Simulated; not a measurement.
**H: stiffness from strained cells**

Aim: the elastic tensor from the stress of slightly strained cells, and the moduli that follow. Runs: cell and atoms relaxed (PAW); reference run (PAW); cell relaxed at 20 GPa (PAW); at 20 GPa (PAW).

Program: an electronic-structure code. Level of theory: DFT PBEsol, frozen-core PAW, scalar-relativistic unless said. These are calculated values, not measurements.

2 further runs of the same task are left out: 2 set aside as unsound or not needed.

## Step 1: The starting structure

It takes space group I4/mmm (No. 139, tetragonal). The conventional cell has a = 3.383 Å, b = 3.383 Å, c = 4.117 Å, α = 90.00°, β = 90.00°, γ = 90.00°. H (site symmetry 4mm) has 1 H at 0.74 Å as nearest neighbours.

Structure file:

```
CELL_PARAMETERS angstrom
-1.69153 1.69153 2.05847
1.69153 -1.69153 2.05847
1.69153 1.69153 -2.05847
ATOMIC_POSITIONS crystal
H 0.90986 0.90986 0.00000
H 0.09014 0.09014 0.00000
```

Cartesian axes are those of the input's lattice vectors. The structure goes back to a database entry.

## Step 2: Cell and atoms relaxed, PAW

The input, input.yaml:

```yaml
crystal:
  lattice:
    - [-1.69153447, 1.69153447, 2.05847399]
    - [1.69153447, -1.69153447, 2.05847399]
    - [1.69153447, 1.69153447, -2.05847399]
  atoms:
    - { symbol: H, position: [0.90986229, 0.90986229, 0.0] }
    - { symbol: H, position: [0.09013771, 0.09013771, 0.0] }
kpoints:
  mp_grid: { grid: [18, 18, 18] }
scf:
  occupations: { method: fermi_dirac, width: 0.05 }
hamiltonian:
  xc: pbesol
  pseudopotentials: { kind: paw }
relax:
  f_tol: 0.002
  max_steps: 80
  cell: {}
output:
  forces: true
  stress: true
```

On the command line:

```
dft run input.yaml --threads 1 --pin off --max-ram 2048MiB --backend cpu --events-out ev --progress --plain --runs-dir out
```

What it wrote, cut to the lines that bear on the results:

```text
[...]
Pseudopotentials: kind: paw
Pseudopotential: H, paw, valence charge 1, recommended cutoff 420 eV (normal), H.paw
Functional definition: PBEsol
[...]
Crystal: 2 atoms, lattice volume = 23.560 Å³
Basis set: ecut = 420 eV, 467 PW (Γ), exchange–correlation on 48×48×48 points (8 copies of the dense FFT grid, shifted against one another)
Bands: 5, of which v1, the nominal top of the filled ones, is band 1 counted from 1 (0 counted from 0)
Symmetry: 16 space group operations
Space group: I4/mmm (ITA 139), of the structure as read, at distance tolerance 2.9e-5 Å
k-points: 480 of 5832
[...]
relax step   6: F+E_penalty+E_count = -31.23006212 eV  Δ(F+E_penalty+E_count) = +2.821e-4 eV  max|allowed force component| = 1.786e-2 eV/Å  Δτ_max = 0.0027 Å  P = -0.032 GPa  Ω = 25.292 Å³  energy of the carried Pulay correction = -1.821e-3 eV  (4 SCF iters, dr2 threshold 1.48e-7 eV, accepted)
[...]
relax step   7: F+E_penalty+E_count = -31.23006534 eV  Δ(F+E_penalty+E_count) = -3.224e-6 eV  max|allowed force component| = 3.406e-3 eV/Å  Δτ_max = 0.0003 Å  P = -0.009 GPa  Ω = 25.294 Å³  energy of the carried Pulay correction = -1.822e-3 eV  (3 SCF iters, dr2 threshold 1.99e-8 eV, accepted)
[...]
SCF iter   3: F=—  HF=-31.230095 eV  |F-HF|=—  |Δ(HF+E_count)|=   1.57e-8  Δρ=3.88e-6  dr2=1.32e-9  ethr=1.12e-8  ⟨swp⟩=2.0  Hψ=2880  notcnv=0
```

## Step 3: More of the same log: cell and atoms relaxed by PAW

Output, continued:

```text
SCF iter   4: F=-31.230095 eV  HF=-31.230095 eV  |F-HF|=6.11e-11  |Δ(HF+E_count)|=   2.26e-9  Δρ=1.02e-6  dr2=1.40e-10  ethr=3.63e-11  ⟨swp⟩=3.9  Hψ=4738  notcnv=0
SCF 8 converged in 4 iterations: F = -31.230095 eV  dr2 = 1.40e-10
relax step   8: F+E_penalty+E_count = -31.23009475 eV  Δ(F+E_penalty+E_count) = -2.941e-5 eV  max|allowed force component| = 5.649e-4 eV/Å  Δτ_max = 0.0001 Å  P = -0.000 GPa  Ω = 25.266 Å³  energy of the carried Pulay correction = -1.794e-3 eV  (4 SCF iters, dr2 threshold 7.25e-10 eV, accepted)
Initial wavefunctions: pseudopotential atomic-orbital guess (no wavefunctions were taken with the density)
iter 1 solved again at ethr=1.14e-7 eV; its pass at ethr=3.10e-3 eV (dr2=2.28e-6 eV) is discarded
SCF iter   1: F=—  HF=-31.229945 eV  |F-HF|=—  |Δ(HF+E_count)|=         —  Δρ=4.31e-4  dr2=3.41e-6  ethr=1.14e-7  ⟨swp⟩=2.1  Hψ=27991  notcnv=0
preconditioner: auto → none  [insulator: Δε(μ)=8.739 eV  Ē_g=16.192 eV  σ=0.050 eV  W_gap=1.00  n_scr=0 (ndim 8)  ℏωp=10.4 eV  f_vac=0.006  D(μ)=0.00/eV (n_scr^D=0)  ε∞_Penn≈1.4]
SCF iter   2: F=—  HF=-31.231661 eV  |F-HF|=—  |Δ(HF+E_count)|=   1.72e-3  Δρ=2.09e-4  dr2=5.36e-7  ethr=1.14e-7  ⟨swp⟩=2.0  Hψ=3563  notcnv=0
SCF iter   3: F=—  HF=-31.232213 eV  |F-HF|=—  |Δ(HF+E_count)|=   5.52e-4  Δρ=5.14e-5  dr2=5.73e-8  ethr=2.68e-8  ⟨swp⟩=2.0  Hψ=3951  notcnv=0
SCF iter   4: F=—  HF=-31.232245 eV  |F-HF|=—  |Δ(HF+E_count)|=   3.22e-5  Δρ=1.35e-6  dr2=1.72e-10  ethr=2.87e-9  ⟨swp⟩=2.0  Hψ=2880  notcnv=0
SCF iter   5: F=-31.232245 eV  HF=-31.232245 eV  |F-HF|=7.92e-11  |Δ(HF+E_count)|=   1.01e-8  Δρ=1.52e-7  dr2=5.32e-12  ethr=1.00e-12  ⟨swp⟩=5.0  Hψ=5280  notcnv=0
SCF 9 converged in 5 iterations: F = -31.232245 eV  dr2 = 5.32e-12
relax step   9: F+E_penalty+E_count = -31.23224536 eV  Δ(F+E_penalty+E_count) = -2.151e-3 eV  max|allowed force component| = 7.310e-4 eV/Å  Δτ_max = 0.0000 Å  P = +0.067 GPa  Ω = 25.266 Å³  stress off target by 9.02e-2 GPa  SCF on the basis re-selected at this cell (its energy is not comparable with the rows above)  (5 SCF iters)
basis re-selected at this cell: Δ(F+E_penalty+E_count) = -2.151e-3 eV, ΔP = +0.067 GPa vs the last step (what re-selecting the basis moved, of the pressure what is left beyond the Pulay correction that the steps carried, after the strain that the cell walked since its last selection, with what the two solves' SCF thresholds leave and, on support functions, any second-order correction that the steps lacked; it is no measure of the basis error at this ecutwfc). This SCF's stress stands 9.02e-2 GPa from its target on what of the cell is left free (relax.cell.stress_tol is 5.00e-2 GPa) and its largest allowed force component is 7.31e-4 eV/Å (relax.f_tol is 2.00e-3 eV/Å): not within both, so this SCF does not close the relaxation
Crystal: 2 atoms, lattice volume = 25.868 Å³
Basis set: ecut = 420 eV, 519 PW (Γ), exchange–correlation on 48×48×48 points (8 copies of the dense FFT grid, shifted against one another)
iter 1 solved again at ethr=2.67e-5 eV; its pass at ethr=3.10e-3 eV (dr2=5.35e-4 eV) is discarded
SCF iter   1: F=—  HF=-31.231888 eV  |F-HF|=—  |Δ(HF+E_count)|=         —  Δρ=1.37e-3  dr2=5.28e-4  ethr=2.67e-5  ⟨swp⟩=1.0  Hψ=23723  notcnv=0
preconditioner: auto → none  [insulator: Δε(μ)=8.772 eV  Ē_g=16.066 eV  σ=0.050 eV  W_gap=1.00  n_scr=0 (ndim 8)  ℏωp=10.3 eV  f_vac=0.019  D(μ)=0.00/eV (n_scr^D=0)  ε∞_Penn≈1.4]
SCF iter   2: F=—  HF=-31.231820 eV  |F-HF|=—  |Δ(HF+E_count)|=   6.83e-5  Δρ=5.38e-4  dr2=8.36e-5  ethr=2.64e-5  ⟨swp⟩=1.0  Hψ=2400  notcnv=0
SCF iter   3: F=—  HF=-31.231832 eV  |F-HF|=—  |Δ(HF+E_count)|=   1.21e-5  Δρ=9.18e-5  dr2=7.61e-7  ethr=4.18e-6  ⟨swp⟩=2.0  Hψ=2880  notcnv=0
SCF iter   4: F=—  HF=-31.231833 eV  |F-HF|=—  |Δ(HF+E_count)|=   1.14e-6  Δρ=2.07e-5  dr2=5.90e-8  ethr=3.81e-8  ⟨swp⟩=2.0  Hψ=2873  notcnv=0
SCF iter   5: F=-31.231833 eV  HF=-31.231833 eV  |F-HF|=1.77e-10  |Δ(HF+E_count)|=   1.93e-8  Δρ=2.09e-6  dr2=6.04e-10  ethr=1.02e-9  ⟨swp⟩=3.3  Hψ=4459  notcnv=0
SCF 10 converged in 5 iterations: F = -31.231833 eV  dr2 = 6.04e-10
relax step  10: F+E_penalty+E_count = -31.23183295 eV  Δ(F+E_penalty+E_count) = +4.124e-4 eV  max|allowed force component| = 5.348e-4 eV/Å  Δτ_max = 0.0038 Å  P = +0.039 GPa  Ω = 25.868 Å³  energy of the carried Pulay correction = -6.205e-4 eV  (5 SCF iters, dr2 threshold 2.04e-8 eV, accepted)
Crystal: 2 atoms, lattice volume = 26.834 Å³
Basis set: ecut = 420 eV, 527 PW (Γ), exchange–correlation on 48×48×48 points (8 copies of the dense FFT grid, shifted against one another)
iter 1 solved again at ethr=6.48e-5 eV; its pass at ethr=3.10e-3 eV (dr2=1.30e-3 eV) is discarded
SCF iter   1: F=—  HF=-31.231054 eV  |F-HF|=—  |Δ(HF+E_count)|=         —  Δρ=2.08e-3  dr2=1.28e-3  ethr=6.48e-5  ⟨swp⟩=1.0  Hψ=25602  notcnv=0
preconditioner: auto → none  [insulator: Δε(μ)=8.848 eV  Ē_g=15.898 eV  σ=0.050 eV  W_gap=1.00  n_scr=0 (ndim 8)  ℏωp=10.1 eV  f_vac=0.039  D(μ)=0.00/eV (n_scr^D=0)  ε∞_Penn≈1.4]
SCF iter   2: F=—  HF=-31.230880 eV  |F-HF|=—  |Δ(HF+E_count)|=   1.74e-4  Δρ=8.16e-4  dr2=2.01e-4  ethr=6.38e-5  ⟨swp⟩=1.5  Hψ=2624  notcnv=0
SCF iter   3: F=—  HF=-31.230908 eV  |F-HF|=—  |Δ(HF+E_count)|=   2.83e-5  Δρ=1.45e-4  dr2=1.99e-6  ethr=1.01e-5  ⟨swp⟩=2.1  Hψ=2955  notcnv=0
SCF iter   4: F=—  HF=-31.230911 eV  |F-HF|=—  |Δ(HF+E_count)|=   3.31e-6  Δρ=3.48e-5  dr2=1.80e-7  ethr=9.94e-8  ⟨swp⟩=2.0  Hψ=2871  notcnv=0
SCF iter   5: F=—  HF=-31.230911 eV  |F-HF|=—  |Δ(HF+E_count)|=   7.10e-8  Δρ=4.11e-6  dr2=2.54e-9  ethr=9.02e-9  ⟨swp⟩=1.1  Hψ=2440  notcnv=0
SCF iter   6: F=-31.230911 eV  HF=-31.230911 eV  |F-HF|=1.96e-12  |Δ(HF+E_count)|=  3.03e-10  Δρ=1.35e-7  dr2=2.85e-12  ethr=1.00e-12  ⟨swp⟩=3.2  Hψ=7284  notcnv=0
SCF 11 converged in 6 iterations: F = -31.230911 eV  dr2 = 2.85e-12
relax step  11: F+E_penalty+E_count = -31.23091135 eV  Δ(F+E_penalty+E_count) = +9.216e-4 eV  max|allowed force component| = 1.048e-2 eV/Å  Δτ_max = 0.0061 Å  P = +0.017 GPa  Ω = 26.834 Å³  energy of the carried Pulay correction = -1.666e-3 eV  (6 SCF iters, accepted)
Crystal: 2 atoms, lattice volume = 26.852 Å³
iter 1 solved again at ethr=7.94e-8 eV; its pass at ethr=3.10e-3 eV (dr2=1.59e-6 eV) is discarded
SCF iter   1: F=—  HF=-31.230893 eV  |F-HF|=—  |Δ(HF+E_count)|=         —  Δρ=8.90e-5  dr2=1.63e-6  ethr=7.94e-8  ⟨swp⟩=1.0  Hψ=24241  notcnv=0
preconditioner: auto → none  [insulator: Δε(μ)=8.858 eV  Ē_g=15.906 eV  σ=0.050 eV  W_gap=1.00  n_scr=0 (ndim 8)  ℏωp=10.1 eV  f_vac=0.018  D(μ)=0.00/eV (n_scr^D=0)  ε∞_Penn≈1.4]
SCF iter   2: F=—  HF=-31.230893 eV  |F-HF|=—  |Δ(HF+E_count)|=   1.12e-7  Δρ=3.32e-5  dr2=2.24e-7  ethr=7.94e-8  ⟨swp⟩=1.0  Hψ=2400  notcnv=0
SCF iter   3: F=-31.230893 eV  HF=-31.230893 eV  |F-HF|=1.15e-9  |Δ(HF+E_count)|=   4.32e-8  Δρ=3.11e-6  dr2=9.04e-10  ethr=3.43e-10  ⟨swp⟩=2.1  Hψ=6749  notcnv=0
SCF 12 converged in 3 iterations: F = -31.230893 eV  dr2 = 9.04e-10
relax step  12: F+E_penalty+E_count = -31.23089308 eV  Δ(F+E_penalty+E_count) = +1.827e-5 eV  max|allowed force component| = 1.992e-3 eV/Å  Δτ_max = 0.0002 Å  P = -0.002 GPa  Ω = 26.852 Å³  energy of the carried Pulay correction = -1.687e-3 eV  (3 SCF iters, dr2 threshold 6.87e-9 eV, accepted)
iter 1 solved again at ethr=7.72e-8 eV; its pass at ethr=3.10e-3 eV (dr2=1.54e-6 eV) is discarded
SCF iter   1: F=—  HF=-31.231277 eV  |F-HF|=—  |Δ(HF+E_count)|=         —  Δρ=3.23e-4  dr2=2.19e-6  ethr=7.72e-8  ⟨swp⟩=2.3  Hψ=28189  notcnv=0
preconditioner: auto → none  [insulator: Δε(μ)=8.868 eV  Ē_g=15.914 eV  σ=0.050 eV  W_gap=1.00  n_scr=0 (ndim 8)  ℏωp=10.1 eV  f_vac=0.018  D(μ)=0.00/eV (n_scr^D=0)  ε∞_Penn≈1.4]
SCF iter   2: F=—  HF=-31.232324 eV  |F-HF|=—  |Δ(HF+E_count)|=   1.05e-3  Δρ=1.57e-4  dr2=3.63e-7  ethr=7.72e-8  ⟨swp⟩=2.0  Hψ=3624  notcnv=0
SCF iter   3: F=—  HF=-31.232701 eV  |F-HF|=—  |Δ(HF+E_count)|=   3.77e-4  Δρ=3.49e-5  dr2=2.89e-8  ethr=1.82e-8  ⟨swp⟩=2.0  Hψ=2896  notcnv=0
SCF iter   4: F=—  HF=-31.232719 eV  |F-HF|=—  |Δ(HF+E_count)|=   1.78e-5  Δρ=1.05e-6  dr2=1.42e-10  ethr=1.45e-9  ⟨swp⟩=2.0  Hψ=2880  notcnv=0
SCF iter   5: F=-31.232719 eV  HF=-31.232719 eV  |F-HF|=9.17e-11  |Δ(HF+E_count)|=   3.09e-9  Δρ=1.47e-7  dr2=2.40e-12  ethr=1.00e-12  ⟨swp⟩=4.9  Hψ=5240  notcnv=0
SCF 13 converged in 5 iterations: F = -31.232719 eV  dr2 = 2.40e-12
relax step  13: F+E_penalty+E_count = -31.23271903 eV  Δ(F+E_penalty+E_count) = -1.826e-3 eV  max|allowed force component| = 1.944e-3 eV/Å  Δτ_max = 0.0000 Å  P = +0.024 GPa  Ω = 26.852 Å³  stress off target by 2.94e-2 GPa  SCF on the basis re-selected at this cell (its energy is not comparable with the rows above)  (5 SCF iters)
basis re-selected at this cell: Δ(F+E_penalty+E_count) = -1.826e-3 eV, ΔP = +0.027 GPa vs the last step (what re-selecting the basis moved, of the pressure what is left beyond the Pulay correction that the steps carried, after the strain that the cell walked since its last selection, with what the two solves' SCF thresholds leave and, on support functions, any second-order correction that the steps lacked; it is no measure of the basis error at this ecutwfc). This SCF's stress stands 2.94e-2 GPa from its target on what of the cell is left free (relax.cell.stress_tol is 5.00e-2 GPa) and its largest allowed force component is 1.94e-3 eV/Å (relax.f_tol is 2.00e-3 eV/Å): within both
SCF converged after 5 iterations
Free energy (F): -31.232719 eV
Harris-Foulkes:  -31.232719 eV  (|F-HF|=9.17e-11)
Internal energy: -31.232719 eV  (E = F + TS)
E sigma→0 (E₀):  -31.232719 eV
Fermi energy:    -3.627799 eV
--- Per-component energies (eV) ---
  E_band       = -17.583236
  E_kinetic    = 26.288261
  E_local      = -45.339717  (includes V_loc(G=0)·N_el)
  E_nonlocal   = 3.258509
  E_hartree    = 10.754443
  E_xc         = -16.964266
  E_vxc        = -21.977618  (∫ρ·V_xc dr)
  E_paw        = -1.044845  (= ΣΔE_a)
  E_vpaw       = -1.319023  (= ΣTr[D̂ρ^β])
  E_aug_tail   = -0.002528  (compensation charges beyond the density's cutoff)
  E_ewald      = -8.182575
  E_smearing   = -0.000000  (= −TS)
  E_closure    = 0.000000  (closes the sum)
  Σ components = -31.232719   (vs F -31.232719, Δ=0.00e0)
--- Forces (eV/Å), atoms counted from 1 ---
  atom   1  H      0.00000000    -0.00000000     0.00194433
  atom   2  H      0.00000000    -0.00000000    -0.00194433
  max |Σ_I F_I| component: 8.67e-19 eV/Å
--- Stress (GPa, compression-positive) ---
        0.021639       0.000000       0.000000
        0.000000       0.021639       0.000000
        0.000000       0.000000       0.029392
  P = ⅓ Tr σ = 0.0242 GPa (0.242 kbar)
--- Relaxed structure (11 steps of the walk, 11 accepted, 2 SCFs on fresh bases) ---
  F+E_penalty+E_count = -31.23271903 eV   max|allowed force component| = 1.944e-3 eV/Å   (the final SCF, on the basis selected at the relaxed cell)
  cell:  # Å, volume = 26.8519 Å³
    - [-1.7537890995628385, 1.7537890995628385, 2.1825288004515944]
    - [1.7537890995628385, -1.7537890995628385, 2.1825288004515944]
    - [1.7537890995628385, 1.7537890995628385, -2.1825288004515944]
  atoms:
    - { symbol: H, position: [0.9130191324294703, 0.9130191324294703, 4.266829805232659e-34] }
    - { symbol: H, position: [0.08698086757052953, 0.08698086757052953, 3.0419325315948836e-35] }
```

Wall time 33 s (1 thread of Intel Xeon Platinum 8375C at 2.90GHz (Ice Lake), shared host); peak memory 0.41 GiB.

Relaxation path:

| step | energy from step 1 (eV/cell) | largest force component (eV/Å) | pressure (GPa) | volume (Å³) |
| --- | --- | --- | --- | --- |
| 1 | 0.0000 | 0.6025 | 1.15 | 23.56 |
| 2 | -0.0050 | 0.0438 | 0.19 | 23.73 |
| 3 | -0.0050 | 0.0060 | 0.09 | 23.89 |
| 4 | -0.0048 | 0.0461 | -0.01 | 24.30 |
| 5 | -0.0043 | 0.0487 | -0.06 | 24.96 |
| 6 | -0.0040 | 0.0179 | -0.03 | 25.29 |
| 7 | -0.0040 | 0.0034 | -0.01 | 25.29 |
| 8 | -0.0040 | 0.0006 | 0.00 | 25.27 |
| 9 | -0.0062 | 0.0007 | 0.07 | 25.27 |
| 10 | -0.0058 | 0.0005 | 0.04 | 25.87 |
| 11 | -0.0048 | 0.0105 | 0.02 | 26.83 |
| 12 | -0.0048 | 0.0020 | 0.00 | 26.85 |
| 13 | -0.0066 | 0.0019 | 0.02 | 26.85 |

Step 1 is the start. Steps 9, 13 repeat the geometry before on a plane-wave basis chosen anew for that cell, so the energy can jump there without any move; the table keeps such jumps.

| input's cell | before | after | change |
| --- | --- | --- | --- |
| a (Å) | 3.156 | 3.304 | +4.7 % |
| b (Å) | 3.156 | 3.304 | +4.7 % |
| c (Å) | 3.156 | 3.304 | +4.7 % |
| α (°) | 115.18 | 115.88 | +0.70° |
| β (°) | 115.18 | 115.88 | +0.70° |
| γ (°) | 98.58 | 97.31 | -1.27° |
| volume (Å³/atom) | 11.78 | 13.43 | +14.0 % |

The largest move, 0.01 Å, apart from the change of the cell, is shared by several atoms, H1 among them.

## Step 4: Reference run, PAW

The input, input.yaml:

```yaml
crystal:
  lattice:
    - [-1.75378909956, 1.75378909956, 2.18252880045]
    - [1.75378909956, -1.75378909956, 2.18252880045]
    - [1.75378909956, 1.75378909956, -2.18252880045]
  atoms:
    - { symbol: H, position: [0.913019132429, 0.913019132429, 0.0] }
    - { symbol: H, position: [0.086980867571, 0.086980867571, 0.0] }
kpoints:
  mp_grid: { grid: [10, 10, 10] }
scf:
  occupations: { method: fixed }
hamiltonian:
  xc: pbesol
  pseudopotentials: { kind: paw }
elastic:
  mode: relaxed_ion
  stencil: four_point
  amplitude: 0.005
```

On the command line:

```
dft run input.yaml --threads 1 --pin off --max-ram 2048MiB --backend cpu --events-out ev --progress --plain --runs-dir out
```

What it wrote, cut to the lines that bear on the results:

```text
[...]
[... 3 set-up lines as earlier in the session ...]
[...]
Crystal: 2 atoms, lattice volume = 26.852 Å³
Basis set: ecut = 420 eV, 527 PW (Γ), exchange–correlation on 48×48×48 points (8 copies of the dense FFT grid, shifted against one another)
Bands: 5, of which v1, the nominal top of the filled ones, is band 1 counted from 1 (0 counted from 0)
[... 1 set-up line as earlier in the session ...]
Space group: I4/mmm (ITA 139), of the structure as read, at distance tolerance 3.0e-5 Å
[...]
WARN: the elastic stencil's two pairs of strained cells disagree: C11 (strain 11) reads 0.98 GPa from the cells at ±δ and 0.95 from those at ±2δ, which the stencil makes 0.98; C33 (strain 33) reads 1.11 GPa from the cells at ±δ and 1.08 from those at ±2δ, which the stencil makes 1.11; C66 [...]
    cells at ±δ against ±2δ: C66 0.36 and 0.37 GPa, apart by 2.66 % of the column's largest entry
         δ    σ_12 (GPa)             F (eV)   n_scf  n_hpsi   n_pw
    -1.000e-2      -0.0037         -31.2327222       3   12198    539   relax 1 steps, max|allowed force component| 5.79e-6 eV/Å
    -5.000e-3      -0.0018         -31.2327246       3   12176    540   relax 1 steps, max|allowed force component| 6.29e-7 eV/Å
     5.000e-3       0.0018         -31.2327246       3   12178    540   relax 1 steps, max|allowed force component| 6.31e-7 eV/Å
     1.000e-2       0.0037         -31.2327222       3   12305    539   relax 1 steps, max|allowed force component| 5.79e-6 eV/Å
```

Run time: 68 s. Hardware: 1 thread of Intel Xeon Platinum 8375C at 2.90GHz (Ice Lake), shared host; peak memory 0.35 GiB.

C in GPa (Voigt order xx, yy, zz, yz, xz, xy):

```
1.0 0.1 0.4 0.0 0.0 0.0
0.1 1.0 0.4 0.0 0.0 0.0
0.4 0.4 1.1 0.0 0.0 0.0
0.0 0.0 0.0 0.5 0.0 0.0
0.0 0.0 0.0 0.0 0.5 0.0
0.0 0.0 0.0 0.0 0.0 0.4
```

## Step 5: Cell relaxed at 20 GPa, PAW

Changes to input.yaml since step 4:

```diff
@@ -15,5 +15,8 @@
   pseudopotentials: { kind: paw }
-elastic:
-  mode: relaxed_ion
-  stencil: four_point
-  amplitude: 0.005
+relax:
+  f_tol: 0.002
+  max_steps: 80
+  cell: { p_target: 20 }
+output:
+  forces: true
+  stress: true
```

On the command line:

```
dft run input.yaml --threads 1 --pin off --max-ram 2048MiB --backend cpu --events-out ev --progress --plain --runs-dir out
```

What it wrote, cut to the lines that bear on the results:

```text
[...]
[... 3 set-up lines as earlier in the session ...]
[...]
Crystal: 2 atoms, lattice volume = 26.852 Å³
Basis set: ecut = 420 eV, 527 PW (Γ), exchange–correlation on 48×48×48 points (8 copies of the dense FFT grid, shifted against one another)
Bands: 5, of which v1, the nominal top of the filled ones, is band 1 counted from 1 (0 counted from 0)
[...]
relax step   7: F+E_penalty+E_count = -31.06393715 eV  Δ(F+E_penalty+E_count) = +8.390e-2 eV  max|allowed force component| = 2.922e-1 eV/Å  Δτ_max = 0.0224 Å  P = +10.741 GPa  Ω = 9.852 Å³  energy of the carried Pulay correction = +2.342e-2 eV  (5 SCF iters, dr2 threshold 2.00e-7 eV, accepted)
[...]
SCF iter   3: F=—  HF=-30.954555 eV  |F-HF|=—  |Δ(HF+E_count)|=   3.10e-4  Δρ=4.45e-4  dr2=4.05e-6  ethr=8.18e-5  ⟨swp⟩=3.0  Hψ=715  notcnv=0  defer=101
```

(Continued in part 2 of 3.)
